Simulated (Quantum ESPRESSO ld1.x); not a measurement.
# Excited configurations of Nd

How tightly is the outer electron of Nd held in higher orbitals? Ground state, ion and excited configurations are run in turn.

Program: Quantum ESPRESSO ld1.x 7.5. Level of theory: scalar-relativistic Kohn-Sham, LDA (Slater exchange, VWN5 correlation), spin-unpolarised, spherical densities, point nucleus. These are calculated values, not measurements, unless marked.

### 1 The atom as given

- element: neodymium (Z = 60)
- charge: 0
- electrons: 60
- configuration: [Xe] 4f4 6s2

Outer shells as boxes (Hund's rule):

Nd
```
[Xe] core
4f [↑ ][↑ ][↑ ][↑ ][  ][  ][  ]
6s [↑↓]
```

### 2 Ground configuration: [Xe] 4f4 6s2

Input file ld1.in:

```fortran
 &input
    zed=60.0,
    iswitch=1,
    rel=1,
    dft='SLA-VWN',
    config='[Xe] 4f4 6s2',
    dx=0.01,
    rmax=200,
    verbosity='high',
    prefix='ld1',
    max_out_wfc=37,
    file_charge='ld1.rho',
 /
```

### 3 The ion: [Xe] 4f4 6s1

ld1.in: that of step 2 with these lines changed.

```diff
@@ -5,3 +5,3 @@
     dft='SLA-VWN',
-    config='[Xe] 4f4 6s2',
+    config='[Xe] 4f4 6s1',
     dx=0.01,
```

### 4 Outer electron in 5d: [Xe] 4f4 6s1 5d1

ld1.in: that of step 3 with these lines changed.

```diff
@@ -5,3 +5,3 @@
     dft='SLA-VWN',
-    config='[Xe] 4f4 6s1',
+    config='[Xe] 4f4 6s1 5d1',
     dx=0.01,
```

### 5 Outer electron in 5f: [Xe] 4f4 6s1 5f1

ld1.in: that of step 4 with these lines changed.

```diff
@@ -5,3 +5,3 @@
     dft='SLA-VWN',
-    config='[Xe] 4f4 6s1 5d1',
+    config='[Xe] 4f4 6s1 5f1',
     dx=0.01,
```

### 6 Outer electron in 6p: [Xe] 4f4 6s1 6p1

ld1.in: that of step 5 with these lines changed.

```diff
@@ -5,3 +5,3 @@
     dft='SLA-VWN',
-    config='[Xe] 4f4 6s1 5f1',
+    config='[Xe] 4f4 6s1 6p1',
     dx=0.01,
```

### 7 Outer electron in 6d: [Xe] 4f4 6s1 6d1

ld1.in: that of step 6 with these lines changed.

```diff
@@ -5,3 +5,3 @@
     dft='SLA-VWN',
-    config='[Xe] 4f4 6s1 6p1',
+    config='[Xe] 4f4 6s1 6d1',
     dx=0.01,
```

### 8 Outer electron in 6f: [Xe] 4f4 6s1 6f1

ld1.in: that of step 7 with these lines changed.

```diff
@@ -5,3 +5,3 @@
     dft='SLA-VWN',
-    config='[Xe] 4f4 6s1 6d1',
+    config='[Xe] 4f4 6s1 6f1',
     dx=0.01,
```

### 9 Outer electron in 7s: [Xe] 4f4 6s1 7s1

ld1.in: that of step 8 with these lines changed.

```diff
@@ -5,3 +5,3 @@
     dft='SLA-VWN',
-    config='[Xe] 4f4 6s1 6f1',
+    config='[Xe] 4f4 6s1 7s1',
     dx=0.01,
```

### 10 Outer electron in 7p: [Xe] 4f4 6s1 7p1

ld1.in: that of step 9 with these lines changed.

```diff
@@ -5,3 +5,3 @@
     dft='SLA-VWN',
-    config='[Xe] 4f4 6s1 7s1',
+    config='[Xe] 4f4 6s1 7p1',
     dx=0.01,
```

### 11 Outer electron in 7d: [Xe] 4f4 6s1 7d1

ld1.in: that of step 10 with these lines changed.

```diff
@@ -5,3 +5,3 @@
     dft='SLA-VWN',
-    config='[Xe] 4f4 6s1 7p1',
+    config='[Xe] 4f4 6s1 7d1',
     dx=0.01,
```

### 12 Outer electron in 7f: [Xe] 4f4 6s1 7f1

ld1.in: that of step 11 with these lines changed.

```diff
@@ -5,3 +5,3 @@
     dft='SLA-VWN',
-    config='[Xe] 4f4 6s1 7d1',
+    config='[Xe] 4f4 6s1 7f1',
     dx=0.01,
```

**Question.** What will these runs give? Wanted: for each run, outer orbital; excitation; binding; n*; quantum defect; <r>.

As calculated:

```csv
outer orbital,excitation (eV),binding (eV),n*,quantum defect,<r> (bohr)
5d,1.717,4.272,1.785,3.215,3.614
5f,5.051,0.938,3.808,1.192,16.57
6p,2.422,3.567,1.953,4.047,5.841
6d,4.474,1.516,2.996,3.004,11.32
6f,5.327,0.663,4.531,1.469,27.85
7s,3.868,2.122,2.532,4.468,10.32
7p,4.420,1.569,2.945,4.055,13.20
7d,5.052,0.937,3.810,3.190,21.12
7f,5.507,0.483,5.308,1.692,41.75
```

In words: Binding is E(ion) − E, and n* = 1/√(2·binding) in atomic units. The Δ-SCF energy to the ion that was run is 5.989 eV (NIST's first ionisation energy, to the ion's ground state: 5.525 eV, measured). Mean quantum defects: d 3.14, f 1.45, p 4.05, s 4.47. They fall with l, since high-l orbitals stay out of the core. Self-interaction in the functional shifts them, so they are the method's values and not measured ones. Spin polarisation and multiplet splitting are left out, so open shells lie too high by an amount that depends on their filling. Spin-orbit splitting is averaged out at the scalar-relativistic level.

**Sources of the measured values.**

NIST reports: ionisation energy of Nd 5.525 ± 0.0006 eV.

Timing: 11 timed runs behind this needed 0.66 to 0.95 s of wall time each (median 0.73 s), on one thread (processor not recorded).
